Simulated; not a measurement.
# CuI: the cell at several levels of theory, part 3 of 4

Plane waves. The steps go on from the part before.

### Step 5. LDA: cell and atoms

It starts from the cell of step 2.

File input.yaml:

```yaml
crystal:
  lattice:
    - [4.2884667148, 0.0, 0.0]
    - [-2.1442333574, 3.7139211183, 0.0]
    - [0.0, 0.0, 7.0555124331]
  atoms:
    - { symbol: Cu, position: [0.3333333333, 0.6666666667, 0.0061193384] }
    - { symbol: Cu, position: [0.6666666667, 0.3333333333, 0.5061193384] }
    - { symbol: I, position: [0.3333333333, 0.6666666667, 0.3788806616] }
    - { symbol: I, position: [0.6666666667, 0.3333333333, 0.8788806616] }
kpoints:
  mp_grid: { grid: [6, 6, 4] }
hamiltonian:
  xc: lda
scf:
  occupations: { method: fermi_dirac, width: 0.02 }
relax:
  f_tol: 0.005
  cell: {}
```

The run is started by

```sh
dft run input.yaml --threads 2 --pin off --max-ram 2211MiB --backend cpu --events-out ev --progress --plain --runs-dir out
```

The log of the run:

```text
Warning: RAYON_NUM_THREADS=2 ignored (pool sized by the plan → 2); use --threads N
Engine: dft, aarch64-unknown-linux-gnu
Pseudopotentials: kind: paw
Pseudopotential: Cu, paw, valence charge 19, recommended cutoff 420 eV (normal), Cu.paw
Pseudopotential: I, paw, valence charge 17, recommended cutoff 420 eV (normal), I.paw
Functional definition: SPW92
  exchange = slater_x
  correlation = pw_c
Crystal: 4 atoms, lattice volume = 112.373 Å³
Basis set: ecut = 420 eV, 2201 PW (Γ)
Bands: 44, of which v1, the nominal top of the filled ones, is band 36 counted from 1 (35 counted from 0)
Symmetry: 12 space group operations
Space group: P63mc (ITA 186), of the structure as read, at distance tolerance 4.8e-5 Å
k-points: 21 of 144 (time reversal used)
Non-local potential: Cu, projectors of the file, l = 0: 3, l = 1: 2, l = 2: 3, l = 3: 1
Non-local potential: I, projectors of the file, l = 0: 2, l = 1: 2, l = 2: 2, l = 3: 2
PAW form: soft (Blöchl's): semilocal exchange-correlation on the pseudo side does not see the compensation charge
PAW frozen core: Cu, regenerated for the run's functional, and the local potential with it (the file was generated under x = pbe(κ = 0.804, μ = 0.2195149727645171), c = pbe(β = 0.06672455060314922))
PAW frozen core: I, regenerated for the run's functional, and the local potential with it (the file was generated under x = pbe(κ = 0.804, μ = 0.2195149727645171), c = pbe(β = 0.06672455060314922))
PAW one-centre angular grid: Cu, 590 points (default); XC on 64 Gauss nodes
PAW one-centre angular grid: I, 590 points (default); XC on 64 Gauss nodes
Initial density: superposition of atomic densities (neutral atoms: chi_scale 0, normalization atom), corrected by the library's trained network
Initial wavefunctions: pseudopotential atomic-orbital guess
Functional: x = slater, c = lda
SCF iter   1: F=—  HF=-27823.411170 eV  |F-HF|=—  |Δ(HF+E_count)|=         —  Δρ=1.03e-2  dr2=5.20e-2  ethr=1.77e-3  ⟨swp⟩=8.0  Hψ=4129  notcnv=0  defer=2
preconditioner: auto → Resta (q_TF=auto, 2.533 Å⁻¹)  ε∞=6.7  [insulator: Δε(μ)=0.864 eV  Ē_g=8.813 eV  σ=0.020 eV  W_gap=1.00  n_scr=34 (ndim 8)  ℏωp=21.0 eV  f_vac=0.181  D(μ)=0.00/eV (n_scr^D=0)  ε∞_Penn≈6.7]
SCF iter   2: F=—  HF=-27823.407741 eV  |F-HF|=—  |Δ(HF+E_count)|=   3.43e-3  Δρ=6.21e-3  dr2=3.07e-2  ethr=7.23e-5  ⟨swp⟩=2.4  Hψ=1995  notcnv=0  defer=57
SCF iter   3: F=—  HF=-27823.398071 eV  |F-HF|=—  |Δ(HF+E_count)|=   9.67e-3  Δρ=2.54e-3  dr2=3.43e-3  ethr=4.26e-5  ⟨swp⟩=2.0  Hψ=1287  notcnv=0  defer=57
SCF iter   4: F=—  HF=-27823.397475 eV  |F-HF|=—  |Δ(HF+E_count)|=   5.95e-4  Δρ=3.17e-4  dr2=1.01e-4  ethr=4.77e-6  ⟨swp⟩=2.0  Hψ=1317  notcnv=0  defer=57
SCF iter   5: F=—  HF=-27823.397498 eV  |F-HF|=—  |Δ(HF+E_count)|=   2.30e-5  Δρ=1.13e-4  dr2=2.09e-5  ethr=1.40e-7  ⟨swp⟩=2.9  Hψ=1500  notcnv=0  defer=57
SCF iter   6: F=—  HF=-27823.397524 eV  |F-HF|=—  |Δ(HF+E_count)|=   2.53e-5  Δρ=5.05e-5  dr2=2.67e-6  ethr=2.91e-8  ⟨swp⟩=2.7  Hψ=1173  notcnv=0  defer=57
SCF iter   7: F=—  HF=-27823.397524 eV  |F-HF|=—  |Δ(HF+E_count)|=   8.16e-7  Δρ=2.09e-5  dr2=4.43e-7  ethr=3.71e-9  ⟨swp⟩=2.9  Hψ=1596  notcnv=0  defer=57
SCF iter   8: F=-27823.397524 eV  HF=-27823.397524 eV  |F-HF|=3.19e-8  |Δ(HF+E_count)|=   2.23e-8  Δρ=4.58e-6  dr2=2.77e-8  ethr=1.39e-10  ⟨swp⟩=4.9  Hψ=3160  notcnv=0
SCF 1 converged in 8 iterations: F = -27823.397524 eV  dr2 = 2.77e-8
relax step   1: F+E_penalty+E_count = -27823.39752446 eV  Δ(F+E_penalty+E_count) = +0.000e0 eV  max|allowed force component| = 1.018e-2 eV/Å  Δτ_max = 0.0000 Å  P = -4.671 GPa  Ω = 112.373 Å³  (8 SCF iters, dr2 threshold 1.00e-7 eV, accepted)
Crystal: 4 atoms, lattice volume = 99.231 Å³
Basis set: ecut = 420 eV, 1943 PW (Γ)
Initial density: handed on by an earlier stage of this run
Initial wavefunctions: those handed on with the density
iter 1 solved again at ethr=6.86e-5 eV; its pass at ethr=3.10e-3 eV (dr2=4.94e-2 eV) is discarded
SCF iter   1: F=—  HF=-27823.602162 eV  |F-HF|=—  |Δ(HF+E_count)|=         —  Δρ=9.87e-3  dr2=5.30e-2  ethr=6.86e-5  ⟨swp⟩=2.7  Hψ=5153  notcnv=0
preconditioner: auto → Resta (q_TF=auto, 2.586 Å⁻¹)  ε∞=6.5  [insulator: Δε(μ)=1.247 eV  Ē_g=9.501 eV  σ=0.020 eV  W_gap=1.00  n_scr=34 (ndim 8)  ℏωp=22.4 eV  f_vac=0.123  D(μ)=0.00/eV (n_scr^D=0)  ε∞_Penn≈6.5]
SCF iter   2: F=—  HF=-27823.595346 eV  |F-HF|=—  |Δ(HF+E_count)|=   6.82e-3  Δρ=3.81e-3  dr2=1.71e-2  ethr=6.86e-5  ⟨swp⟩=2.0  Hψ=1382  notcnv=0
SCF iter   3: F=—  HF=-27823.590208 eV  |F-HF|=—  |Δ(HF+E_count)|=   5.14e-3  Δρ=3.63e-3  dr2=7.99e-3  ethr=2.37e-5  ⟨swp⟩=2.0  Hψ=1382  notcnv=0
SCF iter   4: F=—  HF=-27823.588475 eV  |F-HF|=—  |Δ(HF+E_count)|=   1.73e-3  Δρ=1.50e-3  dr2=1.62e-3  ethr=1.11e-5  ⟨swp⟩=1.7  Hψ=1118  notcnv=0  defer=1
SCF iter   5: F=—  HF=-27823.588228 eV  |F-HF|=—  |Δ(HF+E_count)|=   2.47e-4  Δρ=2.47e-4  dr2=9.20e-5  ethr=2.25e-6  ⟨swp⟩=2.0  Hψ=1250  notcnv=0  defer=1
SCF iter   6: F=—  HF=-27823.588194 eV  |F-HF|=—  |Δ(HF+E_count)|=   3.44e-5  Δρ=7.66e-5  dr2=7.79e-6  ethr=1.28e-7  ⟨swp⟩=2.1  Hψ=1189  notcnv=0  defer=1
SCF iter   7: F=—  HF=-27823.588196 eV  |F-HF|=—  |Δ(HF+E_count)|=   2.08e-6  Δρ=2.23e-5  dr2=5.98e-7  ethr=1.08e-8  ⟨swp⟩=2.8  Hψ=1277  notcnv=0  defer=1
SCF iter   8: F=-27823.588196 eV  HF=-27823.588196 eV  |F-HF|=1.35e-8  |Δ(HF+E_count)|=   6.94e-8  Δρ=7.05e-6  dr2=4.58e-8  ethr=5.56e-10  ⟨swp⟩=4.3  Hψ=3116  notcnv=0
SCF 2 converged in 8 iterations: F = -27823.588196 eV  dr2 = 4.58e-8
relax step   2: F+E_penalty+E_count = -27823.58819591 eV  Δ(F+E_penalty+E_count) = -1.907e-1 eV  max|allowed force component| = 1.189e-2 eV/Å  Δτ_max = 0.0013 Å  P = +0.869 GPa  Ω = 99.231 Å³  energy of the carried Pulay correction = +4.133e-3 eV  (8 SCF iters, dr2 threshold 4.00e-7 eV, accepted)
Crystal: 4 atoms, lattice volume = 101.078 Å³
Basis set: ecut = 420 eV, 1967 PW (Γ)
iter 1 solved again at ethr=2.18e-6 eV; its pass at ethr=3.10e-3 eV (dr2=1.57e-3 eV) is discarded
SCF iter   1: F=—  HF=-27823.591781 eV  |F-HF|=—  |Δ(HF+E_count)|=         —  Δρ=1.73e-3  dr2=1.65e-3  ethr=2.18e-6  ⟨swp⟩=3.0  Hψ=4925  notcnv=0
preconditioner: auto → Resta (q_TF=auto, 2.578 Å⁻¹)  ε∞=6.5  [insulator: Δε(μ)=1.270 eV  Ē_g=9.441 eV  σ=0.020 eV  W_gap=1.00  n_scr=34 (ndim 8)  ℏωp=22.2 eV  f_vac=0.140  D(μ)=0.00/eV (n_scr^D=0)  ε∞_Penn≈6.5]
SCF iter   2: F=—  HF=-27823.591614 eV  |F-HF|=—  |Δ(HF+E_count)|=   1.67e-4  Δρ=7.93e-4  dr2=5.58e-4  ethr=2.18e-6  ⟨swp⟩=2.0  Hψ=1794  notcnv=0
SCF iter   3: F=—  HF=-27823.591430 eV  |F-HF|=—  |Δ(HF+E_count)|=   1.84e-4  Δρ=5.69e-4  dr2=2.09e-4  ethr=7.75e-7  ⟨swp⟩=2.0  Hψ=1715  notcnv=0
SCF iter   4: F=—  HF=-27823.591388 eV  |F-HF|=—  |Δ(HF+E_count)|=   4.18e-5  Δρ=1.34e-4  dr2=2.34e-5  ethr=2.90e-7  ⟨swp⟩=2.1  Hψ=1068  notcnv=0
SCF iter   5: F=—  HF=-27823.591384 eV  |F-HF|=—  |Δ(HF+E_count)|=   3.38e-6  Δρ=3.30e-5  dr2=1.55e-6  ethr=3.25e-8  ⟨swp⟩=2.0  Hψ=1081  notcnv=0
SCF iter   6: F=-27823.591384 eV  HF=-27823.591384 eV  |F-HF|=2.67e-9  |Δ(HF+E_count)|=   8.24e-8  Δρ=1.86e-5  dr2=2.52e-7  ethr=5.56e-10  ⟨swp⟩=4.7  Hψ=3143  notcnv=0
SCF 3 converged in 6 iterations: F = -27823.591384 eV  dr2 = 2.52e-7
relax step   3: F+E_penalty+E_count = -27823.59138429 eV  Δ(F+E_penalty+E_count) = -3.188e-3 eV  max|allowed force component| = 5.717e-3 eV/Å  Δτ_max = 0.0021 Å  P = -0.210 GPa  Ω = 101.078 Å³  energy of the carried Pulay correction = +3.522e-3 eV  (6 SCF iters, dr2 threshold 4.00e-7 eV, accepted)
Crystal: 4 atoms, lattice volume = 100.702 Å³
iter 1 solved again at ethr=5.76e-8 eV; its pass at ethr=3.10e-3 eV (dr2=4.15e-5 eV) is discarded
SCF iter   1: F=—  HF=-27823.591788 eV  |F-HF|=—  |Δ(HF+E_count)|=         —  Δρ=3.39e-4  dr2=6.59e-5  ethr=5.76e-8  ⟨swp⟩=3.0  Hψ=4883  notcnv=0
preconditioner: auto → Resta (q_TF=auto, 2.580 Å⁻¹)  ε∞=6.5  [insulator: Δε(μ)=1.264 eV  Ē_g=9.452 eV  σ=0.020 eV  W_gap=1.00  n_scr=34 (ndim 8)  ℏωp=22.2 eV  f_vac=0.137  D(μ)=0.00/eV (n_scr^D=0)  ε∞_Penn≈6.5]
SCF iter   2: F=—  HF=-27823.591780 eV  |F-HF|=—  |Δ(HF+E_count)|=   8.21e-6  Δρ=1.61e-4  dr2=2.27e-5  ethr=5.76e-8  ⟨swp⟩=2.6  Hψ=1680  notcnv=0
SCF iter   3: F=—  HF=-27823.591773 eV  |F-HF|=—  |Δ(HF+E_count)|=   6.89e-6  Δρ=1.17e-4  dr2=8.83e-6  ethr=3.15e-8  ⟨swp⟩=2.0  Hψ=1638  notcnv=0
SCF iter   4: F=—  HF=-27823.591771 eV  |F-HF|=—  |Δ(HF+E_count)|=   2.13e-6  Δρ=3.33e-5  dr2=1.16e-6  ethr=1.23e-8  ⟨swp⟩=2.3  Hψ=1129  notcnv=0
SCF iter   5: F=-27823.591771 eV  HF=-27823.591771 eV  |F-HF|=2.09e-8  |Δ(HF+E_count)|=   2.50e-7  Δρ=7.19e-6  dr2=7.84e-8  ethr=1.75e-10  ⟨swp⟩=3.6  Hψ=3595  notcnv=0
SCF 4 converged in 5 iterations: F = -27823.591771 eV  dr2 = 7.84e-8
relax step   4: F+E_penalty+E_count = -27823.59177054 eV  Δ(F+E_penalty+E_count) = -3.862e-4 eV  max|allowed force component| = 1.316e-4 eV/Å  Δτ_max = 0.0014 Å  P = -0.004 GPa  Ω = 100.702 Å³  energy of the carried Pulay correction = +3.645e-3 eV  (5 SCF iters, dr2 threshold 1.26e-7 eV, accepted)
Initial wavefunctions: pseudopotential atomic-orbital guess (no wavefunctions were taken with the density)
iter 1 solved again at ethr=5.01e-7 eV; its pass at ethr=3.10e-3 eV (dr2=3.61e-4 eV) is discarded
SCF iter   1: F=—  HF=-27823.588091 eV  |F-HF|=—  |Δ(HF+E_count)|=         —  Δρ=1.77e-4  dr2=4.02e-6  ethr=5.01e-7  ⟨swp⟩=3.2  Hψ=6522  notcnv=0
preconditioner: auto → Resta (q_TF=auto, 2.580 Å⁻¹)  ε∞=6.5  [insulator: Δε(μ)=1.267 eV  Ē_g=9.454 eV  σ=0.020 eV  W_gap=1.00  n_scr=34 (ndim 8)  ℏωp=22.2 eV  f_vac=0.137  D(μ)=0.00/eV (n_scr^D=0)  ε∞_Penn≈6.5]
SCF iter   2: F=—  HF=-27823.588097 eV  |F-HF|=—  |Δ(HF+E_count)|=   5.65e-6  Δρ=1.23e-4  dr2=7.86e-6  ethr=5.58e-9  ⟨swp⟩=2.0  Hψ=1682  notcnv=0
SCF iter   3: F=—  HF=-27823.588097 eV  |F-HF|=—  |Δ(HF+E_count)|=   4.58e-8  Δρ=7.95e-5  dr2=1.73e-6  ethr=5.58e-9  ⟨swp⟩=2.0  Hψ=1680  notcnv=0
SCF iter   4: F=—  HF=-27823.588096 eV  |F-HF|=—  |Δ(HF+E_count)|=   8.77e-7  Δρ=7.72e-6  dr2=3.19e-8  ethr=2.40e-9  ⟨swp⟩=2.0  Hψ=1680  notcnv=0
SCF iter   5: F=—  HF=-27823.588096 eV  |F-HF|=—  |Δ(HF+E_count)|=   1.07e-8  Δρ=4.93e-6  dr2=7.98e-9  ethr=4.42e-11  ⟨swp⟩=2.0  Hψ=1512  notcnv=0
SCF iter   6: F=—  HF=-27823.588096 eV  |F-HF|=—  |Δ(HF+E_count)|=   3.83e-9  Δρ=6.84e-7  dr2=2.56e-10  ethr=1.11e-11  ⟨swp⟩=2.0  Hψ=1231  notcnv=0
SCF iter   7: F=—  HF=-27823.588096 eV  |F-HF|=—  |Δ(HF+E_count)|=  7.28e-11  Δρ=1.63e-7  dr2=4.07e-11  ethr=1.00e-12  ⟨swp⟩=5.0  Hψ=3399  notcnv=0
SCF iter   8: F=-27823.588096 eV  HF=-27823.588096 eV  |F-HF|=1.82e-11  |Δ(HF+E_count)|=  1.46e-11  Δρ=5.40e-8  dr2=3.07e-12  ethr=1.00e-12  ⟨swp⟩=4.0  Hψ=2814  notcnv=0
SCF 5 converged in 8 iterations: F = -27823.588096 eV  dr2 = 3.07e-12
relax step   5: F+E_penalty+E_count = -27823.58809614 eV  Δ(F+E_penalty+E_count) = +3.674e-3 eV  max|allowed force component| = 1.156e-4 eV/Å  Δτ_max = 0.0000 Å  P = -0.008 GPa  Ω = 100.702 Å³  stress off target by 1.63e-2 GPa  SCF on the basis re-selected at this cell (its energy is not comparable with the rows above)  (8 SCF iters)
basis re-selected at this cell: Δ(F+E_penalty+E_count) = +3.674e-3 eV, ΔP = -0.004 GPa vs the last step (what re-selecting the basis moved, of the pressure what is left beyond the Pulay correction that the steps carried, after the strain that the cell walked since its last selection, with what the two solves' SCF thresholds leave and, on support functions, any second-order correction that the steps lacked; it is no measure of the basis error at this ecutwfc). This SCF's stress stands 1.63e-2 GPa from its target on what of the cell is left free (relax.cell.stress_tol is 5.00e-2 GPa) and its largest allowed force component is 1.16e-4 eV/Å (relax.f_tol is 5.00e-3 eV/Å): within both
SCF converged after 8 iterations
Free energy (F): -27823.588096 eV
Harris-Foulkes:  -27823.588096 eV  (|F-HF|=1.82e-11)
Internal energy: -27823.588096 eV  (E = F + TS)
E sigma→0 (E₀):  -27823.588096 eV
Fermi energy:    9.974628 eV
--- Per-component energies (eV) ---
  E_band       = -1668.523641
  E_kinetic    = 985.294064
  E_local      = -14796.391379  (includes V_loc(G=0)·N_el)
  E_nonlocal   = 641.575342
  E_hartree    = 6885.226906
  E_xc         = -430.901520
  E_vxc        = -486.074764  (∫ρ·V_xc dr)
  E_paw        = -12528.324796  (= ΣΔE_a)
  E_vpaw       = -1783.381039  (= ΣTr[D̂ρ^β])
  E_aug_tail   = 0.000532  (compensation charges beyond the density's cutoff)
  E_ewald      = -8582.528996
  E_core_change = 2.461750  (= ΣΔE_core)
  E_smearing   = -0.000000  (= −TS)
  E_closure    = -0.000000  (closes the sum)
  Σ components = -27823.588096   (vs F -27823.588096, Δ=0.00e0)
--- Forces (eV/Å), atoms counted from 1 ---
  atom   1  Cu    -0.00000000    -0.00000000     0.00011633
  atom   2  Cu    -0.00000000     0.00000000     0.00011633
  atom   3  I      0.00000000    -0.00000000    -0.00011484
  atom   4  I      0.00000000     0.00000000    -0.00011484
  max |Σ_I F_I| component: 2.98e-6 eV/Å
--- Stress (GPa, compression-positive) ---
       -0.003836       0.000000      -0.000000
       -0.000000      -0.003836       0.000000
       -0.000000       0.000000      -0.016289
  P = ⅓ Tr σ = -0.0080 GPa (-0.080 kbar)
--- Relaxed structure (4 steps of the walk, 4 accepted, 1 SCFs on fresh bases) ---
  F+E_penalty+E_count = -27823.58809614 eV   max|allowed force component| = 1.156e-4 eV/Å   (the final SCF, on the basis selected at the relaxed cell)
  cell:  # Å, volume = 100.7017 Å³
    - [4.131561515284198, 2.282058845726196e-34, -1.6924613552087526e-17]
    - [-2.065780757642099, 3.578037229534245, 8.462306776043763e-18]
    - [-2.784487540268761e-17, -1.1732846222988318e-33, 6.812048831808852]
  atoms:
    - { symbol: Cu, position: [0.3333333333333333, 0.6666666666666666, 0.006434906621230093] }
    - { symbol: Cu, position: [0.6666666666666666, 0.3333333333333333, 0.50643490662123] }
    - { symbol: I, position: [0.3333333333333333, 0.6666666666666666, 0.37856509337877] }
    - { symbol: I, position: [0.6666666666666666, 0.3333333333333333, 0.8785650933787699] }
```

Wall time 37 s (2 threads of an Arm CPU, shared host); peak memory 0.45 GiB.

Ionic steps:

| step | energy change (meV/atom) | largest force (eV/Å) | pressure (GPa) | volume (Å³/atom) |
| --- | --- | --- | --- | --- |
| 1 | 0.0 | 0.0102 | -4.67 | 28.093 |
| 2 | -47.7 | 0.0119 | 0.87 | 24.808 |
| 3 | -48.5 | 0.0057 | -0.21 | 25.269 |
| 4 | -48.6 | 0.0001 | 0.00 | 25.175 |
| 5 | -47.6 | 0.0001 | -0.01 | 25.175 |

Step 5 solves the same cell on a plane-wave basis chosen anew, so the energy can jump there without a move.

The table lists every geometry solved, with passes on a fresh basis, whose energies don't compare exactly with the rows above.

```
                       before   after    change
                a (Å)   4.288   4.132   -3.66 %
                c (Å)   7.056   6.812   -3.45 %
     volume (Å³/atom)  28.093  25.175  -10.39 %
shortest distance (Å)   2.630   2.535   -3.61 %
          space group  P6_3mc  P6_3mc      same
```

(Part 3 of 4 ends here.)
